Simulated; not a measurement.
# Al2VN3: what a guessed cell relaxes into, part 2 of 3

Where does this trial cell of Al2VN3 go when cell and atoms are let free?

DFT PBE, scalar-relativistic, plane waves, PAW.

### 3 A loose first relaxation

File input.yaml:

```yaml
crystal:
  lattice:
    - [3.11624055, 0.0, 0.0]
    - [-1.55812027, 2.69874348, 0.0]
    - [0.0, 0.0, 9.03225517]
  atoms:
    - { symbol: Al, position: [0.66666667, 0.33333333, 0.83333333] }
    - { symbol: Al, position: [0.66666667, 0.33333333, 0.16666667] }
    - { symbol: V, position: [0.66666667, 0.33333333, 0.5], spin: 2.0 }
    - { symbol: "N", position: [0.33333333, 0.66666667, 0.0] }
    - { symbol: "N", position: [0.33333333, 0.66666667, 0.33333333] }
    - { symbol: "N", position: [0.33333333, 0.66666667, 0.66666667] }
basis:
  ecutwfc: 420
kpoints:
  mp_grid: { grid: [6, 6, 2] }
hamiltonian:
  xc: pbe
scf:
  occupations: { method: gaussian, width: 0.1 }
  lower_state_search: "off"
output:
  forces: true
  stress: true
  eigenvalues: true
  populations: true
magnetization:
  spin_polarized: true
relax:
  adjacent_minimum: "off"
  f_tol: 0.04
  max_steps: 70
  cell: { stress_tol: 0.4 }
```

Started as:

```console
$ dft run input.yaml --threads 1 --pin off --max-ram 2560MiB --backend cpu --events-out ev --progress --plain --runs-dir out
```

The log of the run:

```text
Warning: RAYON_NUM_THREADS=1 ignored (pool sized by the plan → 1); use --threads N
Engine: dft, x86_64-unknown-linux-gnu
Pseudopotentials: kind: paw
Pseudopotential: Al, paw, valence charge 3, recommended cutoff 420 eV (normal), Al.paw
Pseudopotential: V, paw, valence charge 13, recommended cutoff 420 eV (normal), V.paw
Pseudopotential: N, paw, valence charge 5, recommended cutoff 420 eV (normal), N.paw
Functional definition: PBE
  parameter kappa = 0.804
  parameter beta = 0.06672455060314922
  exchange = pbe_x(kappa = kappa, mu = beta*pi^2/3)
  correlation = pbe_c(beta = beta)
Crystal: 6 atoms, lattice volume = 75.961 Å³
Basis set: ecut = 420 eV, 1471 PW (Γ), exchange–correlation on 48×48×128 points (8 copies of the dense FFT grid, shifted against one another)
Bands: 24, of which v1, the nominal top of the filled ones, is band 17 counted from 1 (16 counted from 0)
Symmetry: 12 space group operations
Space group: P-6m2 (ITA 187), of the structure as read, at distance tolerance 4.2e-5 Å
Magnetic group: BNS 187.209 (UNI 1439), of the structure as read, at distance tolerance 4.2e-5 Å
k-points: 14 of 72 (time reversal used)
Non-local potential: Al, projectors of the file, l = 0: 2, l = 1: 2, l = 2: 1
Non-local potential: V, projectors of the file, l = 0: 3, l = 1: 2, l = 2: 3, l = 3: 1
Non-local potential: N, projectors of the file, l = 0: 2, l = 1: 2, l = 2: 1
PAW form: soft (Blöchl's): semilocal exchange-correlation on the pseudo side does not see the compensation charge
PAW one-centre angular grid: Al, 110 points (default); XC on 64 Gauss nodes
PAW one-centre angular grid: V, 590 points (default); XC on 64 Gauss nodes
PAW one-centre angular grid: N, 110 points (default); XC on 64 Gauss nodes
Initial density: superposition of atomic densities (chi_scale 0.1, normalization cell, long waves kept (reshape's long-wave potential 0.96 eV rms))
Starting moments: Σ|m| = 2 μB on 1 of 6 sites
Initial wavefunctions: pseudopotential atomic-orbital guess
Functional: x = pbe(κ = 0.804, μ = 0.2195149727645171), c = pbe(β = 0.06672455060314922)
SCF iter   1: F=—  HF=-5147.790625 eV  |F-HF|=—  |Δ(HF+E_count)|=         —  Δρ=1.50e-1 (↑1.50e-1 ↓1.39e-1)  dr2=2.44e2  dr2_m=5.34e-2  M=1.884 μB ∫|m|=2.202 μB  β_m=1.00  ethr=3.10e-3  ⟨swp⟩=5.9  Hψ=2901  notcnv=0
preconditioner: auto → Kerker (q_TF=auto, 2.386 Å⁻¹)  [metal: Δε(μ)=0.057 eV  Ē_g=7.620 eV  σ=0.100 eV  W_gap=0.31  n_scr=12 (ndim 8)  ℏωp=21.7 eV  f_vac=0.000  D(μ)=4.83/eV (n_scr^D=50)]
spin=Collinear: Kerker preconditioning applied to the charge; magnetization (m = ρ↑ − ρ↓) channel mixes plain (no charge-response kernel on spin).
SCF iter   2: F=—  HF=-5145.079767 eV  |F-HF|=—  |Δ(HF+E_count)|=    2.71e0  Δρ=1.32e-1 (↑1.32e-1 ↓5.96e-2)  dr2=2.80e1  dr2_m=1.70e0  M=0.288 μB ∫|m|=0.545 μB  β_m=0.30  ethr=3.10e-3  ⟨swp⟩=3.6  Hψ=1782  notcnv=0  defer=31
SCF iter   3: F=—  HF=-5140.978589 eV  |F-HF|=—  |Δ(HF+E_count)|=    4.10e0  Δρ=6.50e-2 (↑6.50e-2 ↓3.00e-2)  dr2=6.39e0  dr2_m=7.42e-1  M=0.210 μB ∫|m|=0.666 μB  β_m=0.30  ethr=3.10e-3  ⟨swp⟩=3.0  Hψ=1590  notcnv=0  defer=41
SCF iter   4: F=—  HF=-5141.078395 eV  |F-HF|=—  |Δ(HF+E_count)|=   9.98e-2  Δρ=7.64e-2 (↑7.64e-2 ↓7.09e-2)  dr2=4.96e1  dr2_m=2.72e-2  M=0.690 μB ∫|m|=1.413 μB  β_m=1.00  ethr=3.10e-3  ⟨swp⟩=3.0  Hψ=1587  notcnv=0  defer=44
SCF iter   5: F=—  HF=-5140.007130 eV  |F-HF|=—  |Δ(HF+E_count)|=    1.07e0  Δρ=5.53e-2 (↑5.53e-2 ↓1.66e-2)  dr2=5.97e0  dr2_m=2.76e-1  M=0.327 μB ∫|m|=0.662 μB  β_m=0.30  ethr=3.10e-3  ⟨swp⟩=3.1  Hψ=1678  notcnv=0  defer=31
SCF iter   6: F=—  HF=-5141.544561 eV  |F-HF|=—  |Δ(HF+E_count)|=    1.54e0  Δρ=9.81e-2 (↑9.81e-2 ↓8.77e-2)  dr2=5.59e1  dr2_m=2.13e-2  M=0.508 μB ∫|m|=1.302 μB  β_m=1.00  ethr=3.10e-3  ⟨swp⟩=2.9  Hψ=1617  notcnv=0  defer=40
SCF iter   7: F=—  HF=-5139.577249 eV  |F-HF|=—  |Δ(HF+E_count)|=    1.97e0  Δρ=3.26e-2 (↑3.26e-2 ↓5.46e-3)  dr2=1.68e0  dr2_m=1.57e-1  M=0.253 μB ∫|m|=0.642 μB  β_m=0.30  ethr=3.10e-3  ⟨swp⟩=2.9  Hψ=1539  notcnv=0  defer=32
SCF iter   8: F=—  HF=-5139.470974 eV  |F-HF|=—  |Δ(HF+E_count)|=   1.06e-1  Δρ=1.91e-2 (↑6.23e-3 ↓1.91e-2)  dr2=2.08e-1  dr2_m=1.00e-1  M=0.129 μB ∫|m|=0.628 μB  β_m=0.30  ethr=3.10e-3  ⟨swp⟩=2.2  Hψ=1122  notcnv=0  defer=34
SCF iter   9: F=—  HF=-5139.481153 eV  |F-HF|=—  |Δ(HF+E_count)|=   1.02e-2  Δρ=1.42e-2 (↑7.79e-3 ↓1.42e-2)  dr2=6.56e-2  dr2_m=8.25e-2  M=0.096 μB ∫|m|=0.527 μB  β_m=0.30  ethr=6.12e-4  ⟨swp⟩=2.0  Hψ=846  notcnv=0  defer=35
SCF iter  10: F=—  HF=-5139.494155 eV  |F-HF|=—  |Δ(HF+E_count)|=   1.30e-2  Δρ=9.87e-3 (↑9.19e-3 ↓9.87e-3)  dr2=8.86e-3  dr2_m=6.26e-2  M=0.080 μB ∫|m|=0.448 μB  β_m=0.30  ethr=1.93e-4  ⟨swp⟩=2.0  Hψ=805  notcnv=0  defer=35
SCF iter  11: F=—  HF=-5139.504804 eV  |F-HF|=—  |Δ(HF+E_count)|=   1.06e-2  Δρ=8.30e-3 (↑7.78e-3 ↓8.30e-3)  dr2=2.88e-3  dr2_m=4.49e-2  M=0.066 μB ∫|m|=0.388 μB  β_m=0.30  ethr=2.61e-5  ⟨swp⟩=1.6  Hψ=777  notcnv=0  defer=34
SCF iter  12: F=—  HF=-5139.512619 eV  |F-HF|=—  |Δ(HF+E_count)|=   7.82e-3  Δρ=7.23e-3 (↑6.42e-3 ↓7.23e-3)  dr2=2.23e-3  dr2_m=3.24e-2  M=0.053 μB ∫|m|=0.336 μB  β_m=0.30  ethr=8.46e-6  ⟨swp⟩=2.2  Hψ=802  notcnv=0  defer=34
SCF iter  13: F=—  HF=-5139.518304 eV  |F-HF|=—  |Δ(HF+E_count)|=   5.69e-3  Δρ=5.91e-3 (↑5.91e-3 ↓5.58e-3)  dr2=1.04e-3  dr2_m=2.29e-2  M=0.048 μB ∫|m|=0.292 μB  β_m=0.30  ethr=6.55e-6  ⟨swp⟩=2.1  Hψ=872  notcnv=0  defer=34
Mixer restart at iter 13: flushing history
spin-set hold released at iteration 13 (site moments contracting): the magnetisation degrees of freedom join the quasi-Newton model from the next iteration; the mixer history was flushed
SCF iter  14: F=—  HF=-5139.522267 eV  |F-HF|=—  |Δ(HF+E_count)|=   3.96e-3  Δρ=4.92e-3 (↑4.92e-3 ↓4.91e-3)  dr2=2.13e-4  dr2_m=1.68e-2  M=0.038 μB ∫|m|=0.252 μB  β_m=0.42  ethr=3.07e-6  ⟨swp⟩=2.0  Hψ=757  notcnv=0  defer=34
SCF iter  15: F=—  HF=-5139.531665 eV  |F-HF|=—  |Δ(HF+E_count)|=   9.40e-3  Δρ=2.93e-3 (↑2.93e-3 ↓1.20e-3)  dr2=3.57e-3  dr2_m=2.93e-3  M=0.014 μB ∫|m|=0.115 μB  β_m=0.54  ethr=6.27e-7  ⟨swp⟩=2.6  Hψ=1204  notcnv=0  defer=34
SCF iter  16: F=—  HF=-5139.533494 eV  |F-HF|=—  |Δ(HF+E_count)|=   1.83e-3  Δρ=8.98e-4 (↑5.43e-4 ↓8.98e-4)  dr2=1.97e-3  dr2_m=1.61e-4  M=0.001 μB ∫|m|=0.028 μB  β_m=0.54  ethr=6.27e-7  ⟨swp⟩=2.1  Hψ=1311  notcnv=0  defer=33
SCF iter  17: F=—  HF=-5139.533491 eV  |F-HF|=—  |Δ(HF+E_count)|=   2.37e-6  Δρ=4.19e-4 (↑2.70e-4 ↓4.19e-4)  dr2=2.01e-4  dr2_m=7.12e-5  M=0.001 μB ∫|m|=0.021 μB  β_m=0.77  ethr=6.27e-7  ⟨swp⟩=1.9  Hψ=822  notcnv=0  defer=33
SCF iter  18: F=—  HF=-5139.533571 eV  |F-HF|=—  |Δ(HF+E_count)|=   7.91e-5  Δρ=7.41e-5 (↑7.02e-5 ↓7.41e-5)  dr2=6.74e-6  dr2_m=2.15e-6  M=0.000 μB ∫|m|=0.004 μB  β_m=0.79  ethr=5.90e-7  ⟨swp⟩=2.0  Hψ=942  notcnv=0  defer=33
SCF iter  19: F=—  HF=-5139.533587 eV  |F-HF|=—  |Δ(HF+E_count)|=   1.69e-5  Δρ=2.60e-5 (↑2.60e-5 ↓1.82e-5)  dr2=3.00e-6  dr2_m=9.73e-8  M=0.000 μB ∫|m|=0.001 μB  β_m=0.77  ethr=1.98e-8  ⟨swp⟩=2.0  Hψ=958  notcnv=0  defer=33
SCF iter  20: F=—  HF=-5139.533587 eV  |F-HF|=—  |Δ(HF+E_count)|=   1.83e-7  Δρ=1.56e-5 (↑1.56e-5 ↓1.08e-5)  dr2=1.82e-6  dr2_m=1.19e-8  M=0.000 μB ∫|m|=0.000 μB  β_m=0.79  ethr=8.84e-9  ⟨swp⟩=1.9  Hψ=782  notcnv=0  defer=33
SCF iter  21: F=—  HF=-5139.533587 eV  |F-HF|=—  |Δ(HF+E_count)|=   8.98e-8  Δρ=1.16e-5 (↑1.16e-5 ↓8.02e-6)  dr2=8.36e-7  dr2_m=7.14e-9  M=-0.000 μB ∫|m|=0.000 μB  β_m=0.70  ethr=5.35e-9  ⟨swp⟩=1.0  Hψ=636  notcnv=0  defer=33
iter 22 did not close the SCF: its close was put off for a magnetic moment that had not settled (scf_convergence_deferred on its scf_iter line)
SCF iter  22: F=-5139.533587 eV  HF=-5139.533587 eV  |F-HF|=1.17e-8  |Δ(HF+E_count)|=   7.58e-8  Δρ=2.65e-6 (↑2.65e-6 ↓2.46e-6)  dr2=2.14e-8  dr2_m=1.52e-9  M=-0.000 μB ∫|m|=0.000 μB  β_m=0.85  ethr=2.94e-10  ⟨swp⟩=8.8  Hψ=3046  notcnv=0
iter 23 did not close the SCF: its close was put off for a magnetic moment that had not settled (scf_convergence_deferred on its scf_iter line)
SCF iter  23: F=-5139.533587 eV  HF=-5139.533587 eV  |F-HF|=1.86e-9  |Δ(HF+E_count)|=   3.06e-9  Δρ=1.15e-6 (↑1.15e-6 ↓8.69e-7)  dr2=3.09e-9  dr2_m=2.96e-10  M=-0.000 μB ∫|m|=0.000 μB  β_m=0.93  ethr=6.28e-11  ⟨swp⟩=1.2  Hψ=1774  notcnv=0
SCF iter  24: F=-5139.533587 eV  HF=-5139.533587 eV  |F-HF|=8.07e-10  |Δ(HF+E_count)|=  3.05e-10  Δρ=5.47e-7 (↑4.91e-7 ↓5.47e-7)  dr2=9.06e-10  dr2_m=2.52e-11  M=-0.000 μB ∫|m|=0.000 μB  ethr=9.09e-12  ⟨swp⟩=1.0  Hψ=1764  notcnv=0
WARN: the starting moments were not kept: the SCF closed with an absolute magnetisation of 1.2e-5 μB, where they sum to 2 μB in size (1 site). That is at most 0.1 of that sum. Measured as dr2_m measures the in/out step, that magnetisation stands 2.5e-11 eV from none, at or under the dr2_threshold of 1.0e-7 eV: it is no larger than a step whose dr2_m would equal this threshold. The system may hold no moment; this SCF shows only that its start led to no more than that. To try another start: raise the starting moments (crystal.atoms[].spin, magnetization.per_species, magnetization.initial_magnetization, or on a non-collinear deck that types none of these the spinor_matrix: blocks that start its atoms; where the total moment is fixed, keep their sum and leave initial_magnetization as it is; typed ones take the place of any that the run laid by itself, positive ones on a crystal's lanthanoids without a Hubbard term where scf.initial_density.shell_occupations: [] is typed) or, if the notice of its spin-set hold's release reads "site moments contracting" or "site moments show no strong build", lengthen the hold (scf.mixing.spin_hold: { on: { confirm: 4 } }). Each may lead to a state that holds a moment. A second SCF, from the converged charge density, with the starting moments and any scf.initial_density.shell_occupations laid on it anew, would have followed, and was not run: the deck does not ask for one (magnetization.retry_lost_moments is false, the default). To let it run, set magnetization.retry_lost_moments: true and run the deck again, where that key's refused combinations let it; where memory then withholds it, that run's warning says so.
SCF 1 converged in 24 iterations: F = -5139.533587 eV  dr2 = 9.06e-10
relax step   1: F+E_penalty+E_count = -5139.53358714 eV  Δ(F+E_penalty+E_count) = +0.000e0 eV  max|allowed force component| = 2.019e-1 eV/Å  Δτ_max = 0.0000 Å  P = -42.375 GPa  Ω = 75.961 Å³  (24 SCF iters, dr2 threshold 1.00e-7 eV, accepted)
[... from here on, the SCF cycles and remarks between the steps are left out ...]
relax step   2: F+E_penalty+E_count = -5141.53466980 eV  Δ(F+E_penalty+E_count) = -2.001e0 eV  max|allowed force component| = 5.855e-2 eV/Å  Δτ_max = 0.0053 Å  P = -37.921 GPa  Ω = 68.949 Å³  energy of the carried Pulay correction = +1.778e-2 eV  (11 SCF iters, dr2 threshold 6.00e-7 eV, accepted)
relax step   3: F+E_penalty+E_count = -5143.24392684 eV  Δ(F+E_penalty+E_count) = -1.709e0 eV  max|allowed force component| = 1.170e-1 eV/Å  Δτ_max = 0.0045 Å  P = -25.935 GPa  Ω = 61.085 Å³  energy of the carried Pulay correction = +3.990e-2 eV  (11 SCF iters, dr2 threshold 6.00e-7 eV, accepted)
relax step   4: F+E_penalty+E_count = -5143.97785365 eV  Δ(F+E_penalty+E_count) = -7.339e-1 eV  max|allowed force component| = 1.268e-1 eV/Å  Δτ_max = 0.0284 Å  P = +5.937 GPa  Ω = 51.975 Å³  energy of the carried Pulay correction = +6.894e-2 eV  (11 SCF iters, dr2 threshold 6.00e-7 eV, accepted)
relax step   5: F+E_penalty+E_count = -5143.99616823 eV  Δ(F+E_penalty+E_count) = -1.831e-2 eV  max|allowed force component| = 2.877e-2 eV/Å  Δτ_max = 0.0057 Å  P = -0.011 GPa  Ω = 53.197 Å³  energy of the carried Pulay correction = +6.481e-2 eV  (10 SCF iters, dr2 threshold 6.00e-7 eV, accepted)
relax step   6: F+E_penalty+E_count = -5143.99627931 eV  Δ(F+E_penalty+E_count) = -1.111e-4 eV  max|allowed force component| = 1.713e-2 eV/Å  Δτ_max = 0.0013 Å  P = -0.054 GPa  Ω = 53.187 Å³  energy of the carried Pulay correction = +6.484e-2 eV  (9 SCF iters, dr2 threshold 6.00e-7 eV, accepted)
relax step   7: F+E_penalty+E_count = -5143.99640216 eV  Δ(F+E_penalty+E_count) = -1.228e-4 eV  max|allowed force component| = 1.660e-3 eV/Å  Δτ_max = 0.0008 Å  P = -0.005 GPa  Ω = 53.184 Å³  energy of the carried Pulay correction = +6.485e-2 eV  (8 SCF iters, dr2 threshold 6.00e-7 eV, accepted)
relax step   8: F+E_penalty+E_count = -5143.98022566 eV  Δ(F+E_penalty+E_count) = +1.618e-2 eV  max|allowed force component| = 7.448e-4 eV/Å  Δτ_max = 0.0000 Å  P = -0.503 GPa  Ω = 53.184 Å³  stress off target by 5.07e-1 GPa  SCF on the basis re-selected at this cell (its energy is not comparable with the rows above)  (7 SCF iters)
relax step   9: F+E_penalty+E_count = -5143.98076152 eV  Δ(F+E_penalty+E_count) = -5.359e-4 eV  max|allowed force component| = 1.561e-3 eV/Å  Δτ_max = 0.0001 Å  P = -0.004 GPa  Ω = 53.079 Å³  energy of the carried Pulay correction = +3.682e-4 eV  (8 SCF iters, dr2 threshold 6.00e-7 eV, accepted)
relax step  10: F+E_penalty+E_count = -5143.98037732 eV  Δ(F+E_penalty+E_count) = +3.842e-4 eV  max|allowed force component| = 1.524e-3 eV/Å  Δτ_max = 0.0000 Å  P = -0.012 GPa  Ω = 53.079 Å³  stress off target by 1.78e-2 GPa  SCF on the basis re-selected at this cell (its energy is not comparable with the rows above)  (4 SCF iters)
basis re-selected at this cell: Δ(F+E_penalty+E_count) = +3.842e-4 eV, ΔP = -0.008 GPa vs the last step (what re-selecting the basis moved, of the pressure what is left beyond the Pulay correction that the steps carried, after the strain that the cell walked since its last selection, with what the two solves' SCF thresholds leave and, on support functions, any second-order correction that the steps lacked; it is no measure of the basis error at this ecutwfc). This SCF's stress stands 1.78e-2 GPa from its target on what of the cell is left free (relax.cell.stress_tol is 4.00e-1 GPa) and its largest allowed force component is 1.52e-3 eV/Å (relax.f_tol is 4.00e-2 eV/Å): within both
SCF converged after 4 iterations
Magnetization: 0.0000 μB (17.0000 up, 17.0000 down)
Absolute magnetization: 0.0000 μB (∫|ρ↑−ρ↓|, with the PAW one-centre terms)
Spin contamination: 0.0000 ħ² per cell (⟨S²⟩ above its minimum at these occupations)
Per-site moments (μB) at R_I (Å): [(1.0927223867443262e-7, 0.8521611925777073), (1.0927223889971792e-7, 0.8521611925777078), (1.462683003624938e-6, 0.8607776451801707), (-3.0301003373926513e-7, 0.8550278114352977), (-9.671758939521156e-7, 0.8521611925777078), (-9.671758939948812e-7, 0.8521611925777073)]
Free energy (F): -5143.980377 eV
Harris-Foulkes:  -5143.980377 eV  (|F-HF|=1.74e-9)
Internal energy: -5143.978889 eV  (E = F + TS)
E sigma→0 (E₀):  -5143.979633 eV
Entropy (-TS):   -0.001488 eV (-0.248 meV/atom)
Fermi energy:    14.029863 eV
--- Per-component energies (eV) ---
  E_band       = -75.641097
  E_kinetic    = 789.298809
  E_local      = -2411.127785  (includes V_loc(G=0)·N_el)
  E_nonlocal   = 106.675277
  E_hartree    = 1080.351495
  E_xc         = -396.439511
  E_vxc        = -461.052292  (∫ρ·V_xc dr)
  E_paw        = -2427.754502  (= ΣΔE_a)
  E_vpaw       = -260.142056  (= ΣTr[D̂ρ^β])
  E_aug_tail   = 0.000524  (compensation charges beyond the density's cutoff)
  E_ewald      = -1884.983196
  E_smearing   = -0.001488  (= −TS)
  E_closure    = 0.000000  (closes the sum)
  Σ components = -5143.980377   (vs F -5143.980377, Δ=0.00e0)
--- Forces (eV/Å), atoms counted from 1 ---
  atom   1  Al     0.00000000    -0.00000000     0.00112141
  atom   2  Al     0.00000000    -0.00000000    -0.00112141
  atom   3  V     -0.00000000     0.00000000     0.00000000
  atom   4  N     -0.00000000     0.00000000     0.00000000
  atom   5  N      0.00000000    -0.00000000    -0.00152443
  atom   6  N      0.00000000    -0.00000000     0.00152443
  max |Σ_I F_I| component: 2.41e-16 eV/Å
--- Stress (GPa, compression-positive) ---
       -0.017838       0.000000       0.000000
        0.000000      -0.017838      -0.000000
        0.000000      -0.000000      -0.000406
  P = ⅓ Tr σ = -0.0120 GPa (-0.120 kbar)
--- Band table (eV; the first three rows and the last of 28) ---
  k-point 0 ↑: bands = ["-50.8704", "-24.8854", "-24.4217", "-24.4217", "-4.6114", "-2.7619", "-2.6256", "5.4013", "6.2668", "10.8099", "10.8099", "11.5432", "11.5432", "11.9736", "12.2998", "12.2998", "13.0906", "15.6479", "15.6479", "15.9247", "15.9247", "16.6660", "19.3566", "20.1558"]
  k-point 1 ↑: bands = ["-50.8704", "-24.8854", "-24.4217", "-24.4217", "-4.4133", "-3.6167", "-1.8200", "4.1577", "9.0016", "9.3389", "10.8550", "10.8550", "11.4269", "11.4269", "12.3863", "12.3863", "13.9856", "15.5866", "15.5866", "15.9679", "15.9679", "17.1971", "18.4445", "21.3415"]
  k-point 2 ↑: bands = ["-50.8527", "-24.8606", "-24.5431", "-24.4485", "-4.1228", "-2.4195", "-2.1985", "5.7147", "6.6833", "9.3642", "10.1338", "10.3979", "10.8741", "10.9945", "11.9382", "12.1039", "13.0096", "14.9902", "15.5525", "15.6851", "16.2880", "17.9526", "19.3298", "21.2451"]
  k-point 13 ↓: bands = ["-50.7901", "-24.7733", "-24.7729", "-24.7279", "-1.5262", "-0.9066", "-0.0459", "6.1396", "6.2246", "6.9787", "7.0033", "7.5883", "7.9617", "8.6440", "9.9340", "11.0219", "13.5063", "15.2236", "15.5877", "15.9191", "16.9164", "17.3172", "18.3688", "20.1437"]
--- Relaxed structure (8 steps of the walk, 8 accepted, 2 SCFs on fresh bases) ---
  F+E_penalty+E_count = -5143.98037732 eV   max|allowed force component| = 1.524e-3 eV/Å   (the final SCF, on the basis selected at the relaxed cell)
  cell:  # Å, volume = 53.0788 Å³
    - [2.809243419076546, -2.6023624478073233e-9, -1.2749232340356398e-26]
    - [-1.4046217072845608, 2.432876167635724, 1.1918903494640542e-17]
    - [3.8336329952499326e-33, 3.989063000555728e-17, 7.7662526790488755]
  atoms:
    - { symbol: Al, position: [0.6666666666666667, 0.3333333333333334, 0.8338088287237891] }
    - { symbol: Al, position: [0.6666666666666667, 0.3333333333333334, 0.1661911712762106] }
    - { symbol: V, position: [0.6666666666666667, 0.3333333333333334, 0.5] }
    - { symbol: N, position: [0.33333333333333326, 0.6666666666666666, 4.5763994758808174e-20] }
    - { symbol: N, position: [0.33333333333333326, 0.6666666666666666, 0.3309414571390006] }
    - { symbol: N, position: [0.33333333333333326, 0.6666666666666666, 0.6690585428609994] }
--- Löwdin populations: 6 sites ---
  site symbol       q [e]    m [muB]
     0     Al      2.0098     0.0000
     1     Al      2.0098     0.0000
     2      V     12.1183     0.0000
     3      N      5.9581    -0.0000
     4      N      5.8189    -0.0000
     5      N      5.8189    -0.0000
  spilling = 0.007832 (of n_electrons = 34.000000)
```

Wall time 63 s (1 thread of Intel Xeon Platinum 8259CL at 2.50GHz (Skylake/Cascade Lake), shared host); peak memory 0.45 GiB.

Step by step:

```csv
step,energy from step 1 (eV/cell),largest force component (eV/Å),pressure (GPa),volume (Å³)
1,0.0000,0.2019,-42.38,75.96
2,-2.0011,0.0585,-37.92,68.95
3,-3.7103,0.1170,-25.94,61.09
4,-4.4443,0.1268,5.94,51.98
5,-4.4626,0.0288,-0.01,53.20
6,-4.4627,0.0171,-0.05,53.19
7,-4.4628,0.0017,0.00,53.18
8,-4.4466,0.0007,-0.50,53.18
9,-4.4472,0.0016,0.00,53.08
10,-4.4468,0.0015,-0.01,53.08
```

Step 1 is the start. Steps 8, 10 each repeat the geometry before them on a plane-wave basis chosen anew, so the energy can jump there without any move.

|  | before | after | change |
| --- | --- | --- | --- |
| a (Å) | 3.116 | 2.809 | -9.9 % |
| b (Å) | 3.116 | 2.809 | -9.9 % |
| c (Å) | 9.032 | 7.766 | -14.0 % |
| volume (Å³/atom) | 12.66 | 8.85 | -30.1 % |
| shortest distance (Å) | 2.346 | 2.066 | -11.9 % |
| space group (0.01 Å) | P-6m2 | P-6m2 | same |

Forces and stress were held to the start's 12 operations: a distortion of lower symmetry was not tested.

Site by site:

```tsv
atom	Löwdin electrons
Al1	2.01
Al2	2.01
V3	12.12
N4	5.96
N5	5.82
N6	5.82
```

The Löwdin counts miss 0.27 of the 34 electrons, which the atomic orbitals do not span, so they are no charges.

(Part 2 of 3 ends here.)
